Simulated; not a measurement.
# BaNi2P2: the cell at several levels of theory, part 2 of 2

Plane waves. The steps go on from the part before.

### Step 3. r2SCAN: cell and atoms

It starts from the cell of step 2.

Contents of input.yaml:

```yaml
crystal:
  lattice:
    - [-1.9613202493, 1.9613202493, 6.0189218041]
    - [1.9613202493, -1.9613202493, 6.0189218041]
    - [1.9613202493, 1.9613202493, -6.0189218041]
  atoms:
    - { symbol: Ba, position: [0.0, 0.0, 0.0] }
    - { symbol: Ni, position: [0.75, 0.25, 0.5] }
    - { symbol: Ni, position: [0.25, 0.75, 0.5] }
    - { symbol: P, position: [0.6578613197, 0.6578613197, 0.0] }
    - { symbol: P, position: [0.3421386803, 0.3421386803, 0.0] }
kpoints:
  mp_grid: { grid: [8, 8, 8] }
hamiltonian:
  xc: r2scan
scf:
  occupations: { method: fermi_dirac, width: 0.02 }
relax:
  f_tol: 0.005
  cell: {}
output:
  write_density: true
  write_potential: true
  elf: true
  volumetric_format: npy
```

The run is started by

```bash
$ dft run input.yaml --threads 4 --pin off --max-ram 9216MiB --backend cpu --events-out ev --progress --plain --runs-dir out
```

The program printed:

```text
Warning: RAYON_NUM_THREADS=4 ignored (pool sized by the plan → 4); use --threads N
basis.fft_grid_basis auto: the FFT boxes are laid along the combinations [[1, -1, 0], [0, 1, 0], [1, 0, 1]] of the cell's own vectors, 5.547, 6.627 and 3.923 Å long. The dense box has 45×50×30 points. Along the cell's own vectors, as sized, it would have 50×50×50, 1.85 times as many. Of the 16 symmetry operations that the crystal satisfies within crystal.symmetry.tolerance (time reversal apart; of a slab, those that keep its plane) the dense box along the cell's own vectors carries 16, and the one as laid loses 14 of those. basis.fft_grid_basis: typed keeps the cell's own vectors: state it where this run's energies or levels are differenced outside the engine with another run's, or held beside a run that keeps those vectors. Those combinations have planes normal to reciprocal vector 3, as the cell's own vectors have. Each planar average written beside output.write_density, output.write_potential has a row for each plane of the box: 30. The volumetric files lie along those combinations, not along the cell's own vectors: a cube or XSF file states them, and fields.json those of NumPy files.
Engine: dft, aarch64-unknown-linux-gnu
Pseudopotentials: kind: paw
Pseudopotential: Ba, paw, valence charge 10, recommended cutoff 500 eV (meta_gga), Ba.paw
Pseudopotential: Ni, paw, valence charge 18, recommended cutoff 500 eV (meta_gga), Ni.paw
Pseudopotential: P, paw, valence charge 5, recommended cutoff 500 eV (meta_gga), P.paw
Functional definition: r2SCAN
  parameter k0 = 0.174
  parameter k1 = 0.065
  parameter a1 = 4.9479
  exchange = r2scan_x(k0 = k0, k1 = k1, a1 = a1)
  correlation = r2scan_c
Crystal: 5 atoms, lattice volume = 92.614 Å³
Basis set: ecut = 500 eV, 2325 PW (Γ), FFT grids on a1−a2, a2, a1+a3, exchange–correlation on 180×200×120 points (64 copies of the dense FFT grid, shifted against one another)
Bands: 34, of which v1, the nominal top of the filled ones, is band 28 counted from 1 (27 counted from 0)
Symmetry: 16 space group operations
Space group: I4/mmm (ITA 139), of the structure as read, at distance tolerance 4.5e-5 Å
k-points: 59 of 512
Non-local potential: Ba, projectors of the file, l = 0: 3, l = 1: 2, l = 2: 2, l = 3: 2
Non-local potential: Ni, projectors of the file, l = 0: 3, l = 1: 2, l = 2: 3, l = 3: 1
Non-local potential: P, projectors of the file, l = 0: 2, l = 1: 2, l = 2: 2
PAW form: soft (Blöchl's): semilocal exchange-correlation on the pseudo side does not see the compensation charge
PAW frozen core: Ba, regenerated for the run's functional (the file was generated under x = pbe(κ = 0.804, μ = 0.2195149727645171), c = pbe(β = 0.06672455060314922))
PAW frozen core: Ni, regenerated for the run's functional (the file was generated under x = pbe(κ = 0.804, μ = 0.2195149727645171), c = pbe(β = 0.06672455060314922))
PAW frozen core: P, regenerated for the run's functional (the file was generated under x = pbe(κ = 0.804, μ = 0.2195149727645171), c = pbe(β = 0.06672455060314922))
PAW one-centre angular grid: Ba, 302 points (default); XC on 160 Gauss nodes
PAW one-centre angular grid: Ni, 590 points (default); XC on 160 Gauss nodes
PAW one-centre angular grid: P, 302 points (default); XC on 160 Gauss nodes
Initial density: superposition of atomic densities (neutral atoms: chi_scale 0, normalization atom), corrected by the library's trained network
Initial wavefunctions: pseudopotential atomic-orbital guess
Functional: x = r2scan, c = r2scan; τ floored in thin density (d = 2e-4 eV/Å³)
SCF iter   1: F=—  HF=-19177.661004 eV  |F-HF|=—  |Δ(HF+E_count)|=         —  Δρ=2.80e-2  dr2=7.67e-1  dr2_τ=1.06e-1  ethr=1.77e-3  ⟨swp⟩=9.2  Hψ=10079  notcnv=0
preconditioner: auto → Kerker (q_TF=auto, 2.509 Å⁻¹)  [metal: Δε(μ)=0.021 eV  Ē_g=8.466 eV  σ=0.020 eV  W_gap=0.24  n_scr=32 (ndim 8)  ℏωp=23.8 eV  f_vac=0.000  D(μ)=4.25/eV (n_scr^D=32)]
SCF iter   2: F=—  HF=-19177.869660 eV  |F-HF|=—  |Δ(HF+E_count)|=   2.09e-1  Δρ=3.36e-2  dr2=6.68e-1  dr2_τ=5.46e-3  ethr=1.37e-3  ⟨swp⟩=3.0  Hψ=3762  notcnv=0  defer=62
SCF iter   3: F=—  HF=-19177.783289 eV  |F-HF|=—  |Δ(HF+E_count)|=   8.64e-2  Δρ=3.66e-3  dr2=3.67e-2  dr2_τ=2.22e-4  ethr=1.19e-3  ⟨swp⟩=2.1  Hψ=2767  notcnv=0  defer=62
SCF iter   4: F=—  HF=-19177.774449 eV  |F-HF|=—  |Δ(HF+E_count)|=   8.84e-3  Δρ=4.82e-3  dr2=1.40e-2  dr2_τ=1.35e-4  ethr=6.56e-5  ⟨swp⟩=3.9  Hψ=4230  notcnv=0  defer=59
SCF iter   5: F=—  HF=-19177.774103 eV  |F-HF|=—  |Δ(HF+E_count)|=   3.47e-4  Δρ=1.04e-3  dr2=2.26e-3  dr2_τ=3.77e-5  ethr=2.49e-5  ⟨swp⟩=2.1  Hψ=2797  notcnv=0  defer=59
SCF iter   6: F=—  HF=-19177.773792 eV  |F-HF|=—  |Δ(HF+E_count)|=   3.10e-4  Δρ=1.19e-3  dr2=1.11e-3  dr2_τ=3.93e-6  ethr=4.04e-6  ⟨swp⟩=2.1  Hψ=3528  notcnv=0  defer=59
SCF iter   7: F=—  HF=-19177.773738 eV  |F-HF|=—  |Δ(HF+E_count)|=   5.46e-5  Δρ=6.65e-5  dr2=4.07e-6  dr2_τ=1.96e-7  ethr=1.97e-6  ⟨swp⟩=2.1  Hψ=2503  notcnv=0  defer=59
SCF iter   8: F=—  HF=-19177.773756 eV  |F-HF|=—  |Δ(HF+E_count)|=   1.82e-5  Δρ=8.05e-5  dr2=4.93e-6  dr2_τ=2.66e-8  ethr=7.28e-9  ⟨swp⟩=2.9  Hψ=3702  notcnv=0  defer=59
SCF iter   9: F=—  HF=-19177.773756 eV  |F-HF|=—  |Δ(HF+E_count)|=   7.20e-8  Δρ=2.33e-5  dr2=3.86e-7  dr2_τ=9.33e-10  ethr=7.28e-9  ⟨swp⟩=1.5  Hψ=2011  notcnv=0  defer=59
SCF iter  10: F=-19177.773756 eV  HF=-19177.773756 eV  |F-HF|=8.81e-8  |Δ(HF+E_count)|=   1.02e-8  Δρ=1.09e-5  dr2=9.00e-8  dr2_τ=4.33e-10  ethr=1.79e-10  ⟨swp⟩=9.8  Hψ=15887  notcnv=0
SCF 1 converged in 10 iterations: F = -19177.773756 eV  dr2 = 9.00e-8
  Residual-converged pass: ⟨swp⟩=1.0  Hψ=2242  notcnv=0  max |occ|·‖R‖ = 7.1e-9 eV (tolerance 1.0e-8 eV)  dr2=9.00e-8  dr2_τ=4.33e-10  dr2_onsite=1.66e-8  max |Δocc| = 1.2e-10
relax step   1: F+E_penalty+E_count = -19177.77375578 eV  Δ(F+E_penalty+E_count) = +0.000e0 eV  max|allowed force component| = 3.842e-1 eV/Å  Δτ_max = 0.0000 Å  P = -1.751 GPa  Ω = 92.614 Å³  (10 SCF iters, dr2 threshold 1.00e-7 eV, accepted)
Crystal: 5 atoms, lattice volume = 92.475 Å³
Basis set: ecut = 500 eV, 2343 PW (Γ), FFT grids on a1−a2, a2, a1+a3, exchange–correlation on 180×200×120 points (64 copies of the dense FFT grid, shifted against one another)
Initial density: handed on by an earlier stage of this run
Initial wavefunctions: those handed on with the density
iter 1 solved again at ethr=2.22e-6 eV; its pass at ethr=3.10e-3 eV (dr2=1.24e-3 eV) is discarded
SCF iter   1: F=—  HF=-19177.784899 eV  |F-HF|=—  |Δ(HF+E_count)|=         —  Δρ=1.49e-3  dr2=1.28e-3  dr2_τ=1.53e-3  ethr=2.22e-6  ⟨swp⟩=3.0  Hψ=11292  notcnv=0
preconditioner: auto → Kerker (q_TF=auto, 2.509 Å⁻¹)  [metal: Δε(μ)=0.018 eV  Ē_g=8.374 eV  σ=0.020 eV  W_gap=0.21  n_scr=32 (ndim 8)  ℏωp=23.8 eV  f_vac=0.000  D(μ)=4.74/eV (n_scr^D=32)]
SCF iter   2: F=—  HF=-19177.786651 eV  |F-HF|=—  |Δ(HF+E_count)|=   1.75e-3  Δρ=1.51e-3  dr2=1.65e-3  dr2_τ=1.44e-5  ethr=2.22e-6  ⟨swp⟩=2.0  Hψ=4006  notcnv=0
SCF iter   3: F=—  HF=-19177.786484 eV  |F-HF|=—  |Δ(HF+E_count)|=   1.67e-4  Δρ=5.38e-4  dr2=1.90e-4  dr2_τ=3.56e-6  ethr=2.22e-6  ⟨swp⟩=2.0  Hψ=2941  notcnv=0
SCF iter   4: F=—  HF=-19177.786495 eV  |F-HF|=—  |Δ(HF+E_count)|=   1.08e-5  Δρ=1.56e-4  dr2=3.05e-5  dr2_τ=6.56e-7  ethr=3.39e-7  ⟨swp⟩=2.3  Hψ=2695  notcnv=0
SCF iter   5: F=—  HF=-19177.786496 eV  |F-HF|=—  |Δ(HF+E_count)|=   1.12e-6  Δρ=9.74e-5  dr2=1.21e-5  dr2_τ=6.82e-8  ethr=5.45e-8  ⟨swp⟩=2.3  Hψ=2930  notcnv=0
SCF iter   6: F=—  HF=-19177.786495 eV  |F-HF|=—  |Δ(HF+E_count)|=   8.75e-7  Δρ=4.35e-5  dr2=1.17e-6  dr2_τ=1.05e-8  ethr=2.17e-8  ⟨swp⟩=2.0  Hψ=2492  notcnv=0
SCF iter   7: F=-19177.786495 eV  HF=-19177.786496 eV  |F-HF|=9.73e-8  |Δ(HF+E_count)|=   1.17e-7  Δρ=1.29e-5  dr2=1.19e-7  dr2_τ=2.25e-9  ethr=8.93e-10  ⟨swp⟩=9.8  Hψ=15915  notcnv=0
SCF 2 converged in 7 iterations: F = -19177.786495 eV  dr2 = 1.19e-7
  Residual-converged pass: ⟨swp⟩=1.0  Hψ=2244  notcnv=0  max |occ|·‖R‖ = 7.0e-9 eV (tolerance 1.0e-8 eV)  dr2=1.19e-7  dr2_τ=2.25e-9  dr2_onsite=3.94e-8  max |Δocc| = 8.3e-11
relax step   2: F+E_penalty+E_count = -19177.78649547 eV  Δ(F+E_penalty+E_count) = -1.274e-2 eV  max|allowed force component| = 1.770e-1 eV/Å  Δτ_max = 0.0171 Å  P = -1.084 GPa  Ω = 92.475 Å³  energy of the carried Pulay correction = +5.614e-5 eV  (7 SCF iters, dr2 threshold 5.00e-7 eV, accepted)
Crystal: 5 atoms, lattice volume = 91.541 Å³
iter 1 solved again at ethr=6.24e-6 eV; its pass at ethr=3.10e-3 eV (dr2=3.49e-3 eV) is discarded
SCF iter   1: F=—  HF=-19177.786531 eV  |F-HF|=—  |Δ(HF+E_count)|=         —  Δρ=2.35e-3  dr2=3.31e-3  dr2_τ=2.63e-3  ethr=6.24e-6  ⟨swp⟩=2.1  Hψ=12041  notcnv=0
preconditioner: auto → Kerker (q_TF=auto, 2.514 Å⁻¹)  [metal: Δε(μ)=0.015 eV  Ē_g=8.433 eV  σ=0.020 eV  W_gap=0.18  n_scr=32 (ndim 8)  ℏωp=23.9 eV  f_vac=0.000  D(μ)=4.46/eV (n_scr^D=32)]
SCF iter   2: F=—  HF=-19177.791764 eV  |F-HF|=—  |Δ(HF+E_count)|=   5.23e-3  Δρ=3.12e-3  dr2=5.99e-3  dr2_τ=2.57e-5  ethr=5.91e-6  ⟨swp⟩=2.1  Hψ=4014  notcnv=0
SCF iter   3: F=—  HF=-19177.791065 eV  |F-HF|=—  |Δ(HF+E_count)|=   6.99e-4  Δρ=8.29e-4  dr2=3.75e-4  dr2_τ=3.26e-6  ethr=5.91e-6  ⟨swp⟩=2.0  Hψ=2843  notcnv=0
SCF iter   4: F=—  HF=-19177.791045 eV  |F-HF|=—  |Δ(HF+E_count)|=   2.04e-5  Δρ=1.30e-4  dr2=1.96e-5  dr2_τ=8.66e-7  ethr=6.70e-7  ⟨swp⟩=2.0  Hψ=2865  notcnv=0
SCF iter   5: F=—  HF=-19177.791052 eV  |F-HF|=—  |Δ(HF+E_count)|=   7.18e-6  Δρ=1.26e-4  dr2=1.37e-5  dr2_τ=6.46e-8  ethr=3.50e-8  ⟨swp⟩=2.3  Hψ=3318  notcnv=0
SCF iter   6: F=—  HF=-19177.791051 eV  |F-HF|=—  |Δ(HF+E_count)|=   4.98e-7  Δρ=7.27e-5  dr2=4.09e-6  dr2_τ=1.75e-8  ethr=2.45e-8  ⟨swp⟩=2.0  Hψ=2704  notcnv=0
SCF iter   7: F=—  HF=-19177.791051 eV  |F-HF|=—  |Δ(HF+E_count)|=   1.00e-8  Δρ=4.07e-5  dr2=1.17e-6  dr2_τ=5.73e-9  ethr=7.31e-9  ⟨swp⟩=1.0  Hψ=2007  notcnv=0
SCF iter   8: F=-19177.791051 eV  HF=-19177.791051 eV  |F-HF|=4.66e-10  |Δ(HF+E_count)|=   9.77e-8  Δρ=2.40e-6  dr2=6.54e-9  dr2_τ=1.42e-10  ethr=8.93e-10  ⟨swp⟩=10.1  Hψ=15407  notcnv=0
SCF 3 converged in 8 iterations: F = -19177.791051 eV  dr2 = 6.54e-9
relax step   3: F+E_penalty+E_count = -19177.79105128 eV  Δ(F+E_penalty+E_count) = -4.556e-3 eV  max|allowed force component| = 6.127e-3 eV/Å  Δτ_max = 0.0086 Å  P = +0.215 GPa  Ω = 91.541 Å³  energy of the carried Pulay correction = +4.372e-4 eV  (8 SCF iters, dr2 threshold 5.00e-7 eV, accepted)
[... 12 lines left out ...]
relax step   4: F+E_penalty+E_count = -19177.79109713 eV  Δ(F+E_penalty+E_count) = -4.584e-5 eV  max|allowed force component| = 2.025e-3 eV/Å  Δτ_max = 0.0013 Å  P = -0.007 GPa  Ω = 91.775 Å³  energy of the carried Pulay correction = +3.413e-4 eV  (7 SCF iters, dr2 threshold 1.36e-7 eV, accepted)
[... 13 lines left out ...]
relax step   5: F+E_penalty+E_count = -19177.79114316 eV  Δ(F+E_penalty+E_count) = -4.603e-5 eV  max|allowed force component| = 2.234e-3 eV/Å  Δτ_max = 0.0016 Å  P = -0.003 GPa  Ω = 91.797 Å³  energy of the carried Pulay correction = +3.324e-4 eV  (9 SCF iters, dr2 threshold 7.59e-9 eV, accepted)
Initial wavefunctions: pseudopotential atomic-orbital guess (no wavefunctions were taken with the density)
iter 1 solved again at ethr=1.63e-6 eV; its pass at ethr=3.10e-3 eV (dr2=9.12e-4 eV) is discarded
SCF iter   1: F=—  HF=-19177.790808 eV  |F-HF|=—  |Δ(HF+E_count)|=         —  Δρ=1.81e-5  dr2=6.16e-8  dr2_τ=1.27e-7  ethr=1.63e-6  ⟨swp⟩=3.0  Hψ=16065  notcnv=0
eigensolver tolerance schedule: the retry pair's looser diagonalisation over-reported the residual by 14798.34 of it (diagonalisation noise at an unbounded share of the residual, at the tolerance the schedule requests for it); recorded, not acted on — ethr = c·dr2/N_el stays at c = 1.0e-1
preconditioner: auto → Kerker (q_TF=auto, 2.513 Å⁻¹)  [metal: Δε(μ)=0.010 eV  Ē_g=8.421 eV  σ=0.020 eV  W_gap=0.12  n_scr=32 (ndim 8)  ℏωp=23.9 eV  f_vac=0.000  D(μ)=4.31/eV (n_scr^D=32)]
SCF iter   2: F=—  HF=-19177.790823 eV  |F-HF|=—  |Δ(HF+E_count)|=   1.47e-5  Δρ=4.89e-5  dr2=1.52e-6  dr2_τ=1.46e-8  ethr=1.10e-10  ⟨swp⟩=4.0  Hψ=5704  notcnv=0
SCF iter   3: F=—  HF=-19177.790823 eV  |F-HF|=—  |Δ(HF+E_count)|=   2.52e-8  Δρ=2.40e-5  dr2=3.60e-7  dr2_τ=9.13e-9  ethr=1.10e-10  ⟨swp⟩=3.0  Hψ=3927  notcnv=0
SCF iter   4: F=—  HF=-19177.790823 eV  |F-HF|=—  |Δ(HF+E_count)|=   7.29e-8  Δρ=5.44e-6  dr2=1.69e-8  dr2_τ=2.96e-10  ethr=1.10e-10  ⟨swp⟩=2.0  Hψ=3661  notcnv=0
SCF iter   5: F=—  HF=-19177.790823 eV  |F-HF|=—  |Δ(HF+E_count)|=   5.27e-9  Δρ=1.89e-6  dr2=1.70e-9  dr2_τ=5.58e-11  ethr=3.02e-11  ⟨swp⟩=2.1  Hψ=2989  notcnv=0
SCF iter   6: F=—  HF=-19177.790823 eV  |F-HF|=—  |Δ(HF+E_count)|=  2.98e-10  Δρ=5.22e-7  dr2=1.22e-10  dr2_τ=8.04e-12  ethr=3.03e-12  ⟨swp⟩=2.4  Hψ=3509  notcnv=0
SCF iter   7: F=-19177.790823 eV  HF=-19177.790823 eV  |F-HF|=7.28e-12  |Δ(HF+E_count)|=  7.28e-12  Δρ=6.94e-8  dr2=7.96e-12  dr2_τ=4.68e-14  ethr=1.00e-12  ⟨swp⟩=8.0  Hψ=12229  notcnv=0
SCF 6 converged in 7 iterations: F = -19177.790823 eV  dr2 = 7.96e-12
relax step   6: F+E_penalty+E_count = -19177.79082257 eV  Δ(F+E_penalty+E_count) = +3.206e-4 eV  max|allowed force component| = 2.225e-3 eV/Å  Δτ_max = 0.0000 Å  P = -0.006 GPa  Ω = 91.797 Å³  stress off target by 1.29e-2 GPa  SCF on the basis re-selected at this cell (its energy is not comparable with the rows above)  (7 SCF iters)
basis re-selected at this cell: Δ(F+E_penalty+E_count) = +3.206e-4 eV, ΔP = -0.003 GPa vs the last step (what re-selecting the basis moved, of the pressure what is left beyond the Pulay correction that the steps carried, after the strain that the cell walked since its last selection, with what the two solves' SCF thresholds leave and, on support functions, any second-order correction that the steps lacked; it is no measure of the basis error at this ecutwfc). This SCF's stress stands 1.29e-2 GPa from its target on what of the cell is left free (relax.cell.stress_tol is 5.00e-2 GPa) and its largest allowed force component is 2.22e-3 eV/Å (relax.f_tol is 5.00e-3 eV/Å): within both
SCF converged after 7 iterations
Free energy (F): -19177.790823 eV
Harris-Foulkes:  -19177.790823 eV  (|F-HF|=7.28e-12)
Internal energy: -19177.785109 eV  (E = F + TS)
E sigma→0 (E₀):  -19177.787966 eV
Entropy (-TS):   -0.005713 eV (-1.143 meV/atom)
Fermi energy:    11.897734 eV
--- Per-component energies (eV) ---
  E_band       = -827.789334
  E_kinetic    = 881.375448
  E_local      = -11762.250283  (includes V_loc(G=0)·N_el)
  E_nonlocal   = 1405.503288
  E_hartree    = 5156.313015
  E_xc         = -434.735881
  E_vxc        = -516.510528  (∫ρ·V_xc dr)
  E_paw        = -9695.293018  (= ΣΔE_a)
  E_vpaw       = -1179.221969  (= ΣTr[D̂ρ^β])
  E_aug_tail   = 0.000452  (compensation charges beyond the density's cutoff)
  E_vtau       = 30.688298  (kinetic-family band-sum trace: ∫τ·v_τ [+ j·A + Jᵃ·Aᵃ] dr)
  E_ewald      = -4727.986724
  E_core_change = -0.711406  (= ΣΔE_core)
  E_smearing   = -0.005713  (= −TS)
  E_closure    = 0.000000  (closes the sum)
  Σ components = -19177.790823   (vs F -19177.790823, Δ=0.00e0)
--- Forces (eV/Å), atoms counted from 1 ---
  atom   1  Ba    -0.00000000     0.00000000     0.00000000
  atom   2  Ni     0.00000000    -0.00000000     0.00000000
  atom   3  Ni    -0.00000000    -0.00000000    -0.00000000
  atom   4  P      0.00000000     0.00000000     0.00222467
  atom   5  P     -0.00000000     0.00000000    -0.00222467
  max |Σ_I F_I| component: 4.34e-19 eV/Å
--- Stress (GPa, compression-positive) ---
       -0.001891      -0.000000      -0.000000
       -0.000000      -0.001891       0.000000
       -0.000000       0.000000      -0.012893
  P = ⅓ Tr σ = -0.0056 GPa (-0.056 kbar)
--- Band table (eV; the first three rows and the last of 59) ---
  k-point 0: bands = ["-95.3644", "-95.3589", "-54.3459", "-54.3459", "-54.3096", "-54.3096", "-54.2301", "-54.2229", "-17.0024", "-2.1518", "-1.5444", "-1.5444", "-1.2611", "1.3358", "6.4100", "7.5736", "7.6161", "7.6161", "7.9530", "7.9530", "8.2770", "9.7555", "10.0518", "10.1385", "10.5062", "10.5062", "10.6785", "12.4598", "13.7580", "13.7580", "14.4945", "14.9815", "16.0101", "16.1227"]
  k-point 1: bands = ["-95.3640", "-95.3593", "-54.3465", "-54.3401", "-54.3155", "-54.3090", "-54.2296", "-54.2235", "-16.9796", "-2.0618", "-1.8911", "-1.6605", "-0.7918", "1.2028", "6.6437", "7.3549", "7.4139", "7.6504", "7.6936", "8.0677", "8.4285", "9.6863", "9.9177", "10.1018", "10.1849", "10.2995", "10.9290", "12.3317", "12.9221", "14.0260", "14.2650", "15.9959", "16.0679", "16.4740"]
  k-point 2: bands = ["-95.3630", "-95.3603", "-54.3480", "-54.3298", "-54.3261", "-54.3078", "-54.2283", "-54.2247", "-16.9249", "-2.1878", "-1.9266", "-1.8629", "-0.1060", "0.9744", "6.2216", "6.3602", "7.7188", "7.8850", "7.9633", "8.0929", "8.6686", "9.4772", "9.6948", "9.8843", "9.8845", "9.9872", "10.9810", "11.8850", "12.1675", "13.1842", "15.4902", "15.6002", "15.9353", "16.4091"]
  k-point 58: bands = ["-95.3644", "-95.3589", "-54.3459", "-54.3459", "-54.3095", "-54.3095", "-54.2301", "-54.2229", "-17.0015", "-2.6307", "-1.5446", "-1.5446", "-0.2048", "0.7345", "6.6483", "7.4580", "7.4886", "7.4886", "8.0761", "8.0761", "8.2789", "9.6099", "10.0572", "10.6651", "10.6651", "10.6785", "11.2334", "11.4817", "12.6989", "13.5617", "13.5617", "14.5892", "16.1161", "16.9009"]
--- Relaxed structure (5 steps of the walk, 5 accepted, 1 SCFs on fresh bases) ---
  F+E_penalty+E_count = -19177.79082257 eV   max|allowed force component| = 2.225e-3 eV/Å   (the final SCF, on the basis selected at the relaxed cell)
  cell:  # Å, volume = 91.7967 Å³
    - [-1.951552831879296, 1.951552831879296, 6.025687929810369]
    - [1.951552831879296, -1.951552831879296, 6.025687929810369]
    - [1.951552831879296, 1.951552831879296, -6.025687929810369]
  atoms:
    - { symbol: Ba, position: [2.255429903705544e-35, -2.3973532139727294e-35, -1.4192331026718545e-36] }
    - { symbol: Ni, position: [0.75, 0.25, 0.49999999999999994] }
    - { symbol: Ni, position: [0.25, 0.75, 0.49999999999999994] }
    - { symbol: P, position: [0.6602462036343577, 0.6602462036343577, -1.0724473226181627e-34] }
    - { symbol: P, position: [0.33975379636564224, 0.33975379636564224, -8.33321865508474e-35] }
```

Wall time 39 s (4 threads of Arm Neoverse V2, shared host); peak memory 0.9 GiB.

The steps:

```tsv
step	energy change (meV/atom)	largest force (eV/Å)	pressure (GPa)	volume (Å³/atom)
1	0.0	0.3842	-1.75	18.523
2	-2.5	0.1770	-1.08	18.495
3	-3.5	0.0061	0.22	18.308
4	-3.5	0.0020	-0.01	18.355
5	-3.5	0.0022	0.00	18.359
6	-3.4	0.0022	-0.01	18.359
```

Step 6 solves the same cell on a plane-wave basis chosen anew, so the energy can jump there without a move.

The table lists every geometry solved, with passes on a fresh basis, whose energies don't compare exactly with the rows above.

|  | before | after | change |
| --- | --- | --- | --- |
| a (Å) | 3.923 | 3.903 | -0.50 % |
| c (Å) | 12.038 | 12.051 | +0.11 % |
| volume (Å³/atom) | 18.523 | 18.359 | -0.88 % |
| shortest distance (Å) | 2.253 | 2.231 | -0.97 % |
| space group | I4/mmm | I4/mmm | same |

Axes a, b and c in the maps are those of this run's conventional cell (a, b, c = 3.903, 3.903, 12.051 Å).

Density in a lattice plane of the grid's cell (edges 3.90 and 12.05 Å, at 0.000 of the third edge), which holds Ba and Ni and P.

Ten even steps from ' ' (0.04 e/Å³) to '@' (55.04 e/Å³):
```
                
                
                
                
      ..@@..    
                
                
                
                
                
                
                
                
                
      ..@@..    
                
                
                
                
                
```
Columns run along the first of these edges and rows up along the second, over one cell in 8 and 20 even steps from the bottom left corner. Atoms in the plane (fractional): Ba at (0.00, 0.00), Ni at (0.50, 0.75), Ni at (0.50, 0.25), P at (0.00, 0.66), P at (0.00, 0.34).

ELF in the same plane.

Ten even steps from ' ' (0.01) to '@' (0.87):
```
%%@@%%..  ..%%@@
##++    ..    ++
    ..::::::..  
::::..::--::..::
****::==%%==::**
..##**::--::**##
  ==%%==::==%%==
@@@@%%==..==%%@@
%%##==      ==##
....          ..
%%##==      ==##
@@@@%%==..==%%@@
  ==%%==::==%%==
..##**::--::**##
****::==%%==::**
::::..::--::..::
    ..::::::..  
##++    ..    ++
%%@@%%..  ..%%@@
  ==@@--  --@@==
```
Columns run along the first of these edges and rows up along the second, over one cell in 8 and 20 even steps from the bottom left corner. Atoms in the plane (fractional): Ba at (0.00, 0.00), Ni at (0.50, 0.75), Ni at (0.50, 0.25), P at (0.00, 0.66), P at (0.00, 0.34).

Both are smooth fields of the valence electrons: close to the nuclei they are not physical.

The highest ELF values outside the cores: 0.90 beside P, off the lines to its neighbours, 1.0 Å from P; 0.79 on the P–Ni line, 0.8 Å from P.

### Step 4. Results

The summary covers parts 1 to 2.

| level | a (Å) | c (Å) | volume (Å³/atom) | space group | SCF geometries |
| --- | --- | --- | --- | --- | --- |
| PBE | 3.923 | 12.038 | 18.523 | I4/mmm | 6 |
| r2SCAN | 3.903 | 12.051 | 18.359 | I4/mmm | 6 |

The first relaxation changed the volume by +0.3 % from the start. r2SCAN gives the smallest cell and PBE the largest; they differ by 0.9 % in volume, a mean of 0.3 % in length.
